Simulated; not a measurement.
## Molecular dynamics of K2WS4

Input file:

```yaml
crystal:
  lattice:
    - [9.355523, 0.0, 0.0]
    - [0.0, 6.965996, 0.0]
    - [0.0, 0.0, 12.352097]
  atoms:
    - { symbol: K, position: [1.00820101, 0.27391507, 0.1867234] }
    - { symbol: K, position: [0.0201966, 0.79616584, 0.82338637] }
    - { symbol: K, position: [0.51352925, 0.76108487, 0.69236586] }
    - { symbol: K, position: [0.4812348, 0.12733904, 0.30913874] }
    - { symbol: K, position: [0.59543701, 0.1641787, 0.90119824] }
    - { symbol: K, position: [0.40332651, 0.76219041, 0.12935445] }
    - { symbol: K, position: [0.82539924, 0.75853226, 0.435276] }
    - { symbol: K, position: [0.15278746, 0.16907422, 0.54769788] }
    - { symbol: W, position: [0.73799312, 0.27045485, 0.59778356] }
    - { symbol: W, position: [0.25752726, 0.71966254, 0.40994527] }
    - { symbol: W, position: [0.78604787, 0.77721486, 0.09372806] }
    - { symbol: W, position: [0.2174219, 0.25083981, 0.90155127] }
    - { symbol: S, position: [0.80533174, 1.01451625, 0.67818553] }
    - { symbol: S, position: [0.18593048, -0.05451085, 0.30972099] }
    - { symbol: S, position: [0.72183817, 0.05941092, 0.15631358] }
    - { symbol: S, position: [0.22984566, 0.46288833, 0.29521251] }
    - { symbol: S, position: [0.2730116, 1.07991651, 0.75969594] }
    - { symbol: S, position: [0.81145059, 0.5381218, 0.66877568] }
    - { symbol: S, position: [0.32355242, 0.51521713, 0.85924459] }
    - { symbol: S, position: [0.69548563, 0.56435085, 0.20107227] }
    - { symbol: S, position: [0.50464715, 0.31807633, 0.5970649] }
    - { symbol: S, position: [0.48946658, 0.73909453, 0.43209328] }
    - { symbol: S, position: [1.01967382, 0.74529531, 0.09028243] }
    - { symbol: S, position: [-0.01197574, 0.29473677, 0.92383486] }
    - { symbol: S, position: [0.3185741, 0.15402585, 0.05690901] }
    - { symbol: S, position: [0.66545698, 0.73608908, 0.931455] }
    - { symbol: S, position: [0.15140325, 0.71275162, 0.5606456] }
    - { symbol: S, position: [0.82196182, 0.24450323, 0.43158401] }
basis:
  ecutwfc: 420.0
kpoints:
  mp_grid: { grid: [1, 2, 1] }
hamiltonian:
  xc: pbe
scf:
  occupations: { method: fermi_dirac, width: 0.05 }
  lower_state_search: "off"
md:
  timestep: 2
  n_steps: 300
  ensemble: nvt_langevin
  temperature: 800.0
  initial_velocities: maxwell_boltzmann
  seed: 321157
  friction: 0.005
```

Launched with:

```bash
$ dft run input.yaml --threads 2 --pin off --max-ram 5120MiB --backend cpu --events-out ev --progress --plain --runs-dir out
```

It goes on from the last frame of an earlier run, with new velocities.

Output, in part (step lines):

```
md step     0: t =     0.00 fs  T =   771.4 K  F+E_penalty+E_count = -68299.89866193 eV  E_kin = 2.792016 eV  (11 SCF iters)
md step     1: t =     2.00 fs  T =   768.3 K  F+E_penalty+E_count = -68299.97487914 eV  E_kin = 2.780604 eV  (9 SCF iters)
md step     2: t =     4.00 fs  T =   814.6 K  F+E_penalty+E_count = -68300.02023309 eV  E_kin = 2.948245 eV  (9 SCF iters)
md step     3: t =     6.00 fs  T =   824.7 K  F+E_penalty+E_count = -68300.03005147 eV  E_kin = 2.984939 eV  (9 SCF iters)
md step     4: t =     8.00 fs  T =   832.1 K  F+E_penalty+E_count = -68300.01112475 eV  E_kin = 3.011697 eV  (9 SCF iters)
md step     5: t =    10.00 fs  T =   837.7 K  F+E_penalty+E_count = -68299.96443250 eV  E_kin = 3.031926 eV  (7 SCF iters)
md step     6: t =    12.00 fs  T =   802.4 K  F+E_penalty+E_count = -68299.88965268 eV  E_kin = 2.903929 eV  (7 SCF iters)
md step     7: t =    14.00 fs  T =   762.2 K  F+E_penalty+E_count = -68299.78969449 eV  E_kin = 2.758629 eV  (7 SCF iters)
[... lines left out ...]
```

The steps, from the saved trajectory:

```
time (fs)  T (K)  potential energy less start (eV)
        0    771                             0.000
       20    678                             0.376
       40    627                             0.422
       60    551                             0.577
       80    712                             0.173
      100    753                             0.300
      120    629                             0.447
      140    745                             0.226
      160    807                             0.118
      180    729                             0.358
      200    631                             0.325
      220    673                             0.431
      240    799                            -0.030
      260    648                             0.168
      280    752                            -0.071
      300    611                             0.087
      320    568                             0.289
      340    665                             0.065
      360    785                            -0.059
      380    709                            -0.030
      400    766                            -0.229
      420    753                            -0.022
      440    988                            -0.541
      460    722                             0.039
      480    637                             0.014
      500    634                             0.475
      520    817                             0.072
      540    695                             0.315
      560    726                             0.725
      580    945                             0.296
      600    761                             0.185
```

All steps were run. A run of 0.6 ps of so small a system gives no equilibrium averages. Limits of this set-up: coarse k mesh.

Mean squared displacements from the first frame to the last, about the centre of mass: K 0.60 Å², W 0.15 Å², S 0.70 Å².

Last frame:

```xyz
28
Lattice="9.3555 0.0000 0.0000 0.0000 6.9660 0.0000 0.0000 0.0000 12.3521" Properties=species:S:1:pos:R:3
K 8.792 0.886 2.628
K 0.429 5.170 10.986
K 5.289 5.144 8.502
K 4.419 1.445 4.458
K 5.630 1.408 11.524
K 3.428 4.472 1.495
K 7.195 5.337 5.088
K 1.483 1.675 7.489
W 6.957 1.698 7.354
W 2.086 4.987 5.331
W 6.909 4.780 1.299
W 2.067 1.619 11.674
S 7.779 6.828 8.183
S 0.654 -0.418 5.166
S 5.861 -0.560 2.338
S 1.543 3.039 4.354
S 3.032 6.767 10.710
S 7.728 3.484 8.537
S 3.008 3.325 10.755
S 5.913 2.906 2.003
S 4.775 1.887 7.387
S 4.064 5.388 4.661
S 9.064 4.761 1.880
S -0.026 1.606 11.191
S 2.508 1.419 1.434
S 6.550 5.227 11.463
S 1.997 4.545 7.388
S 7.483 1.631 5.183
```

Run time: 27 min on 2 threads of Intel(R) Xeon(R) Platinum 8375C CPU @ 2.90GHz (Ice Lake), on a shared host, peak memory 1.6 GiB.
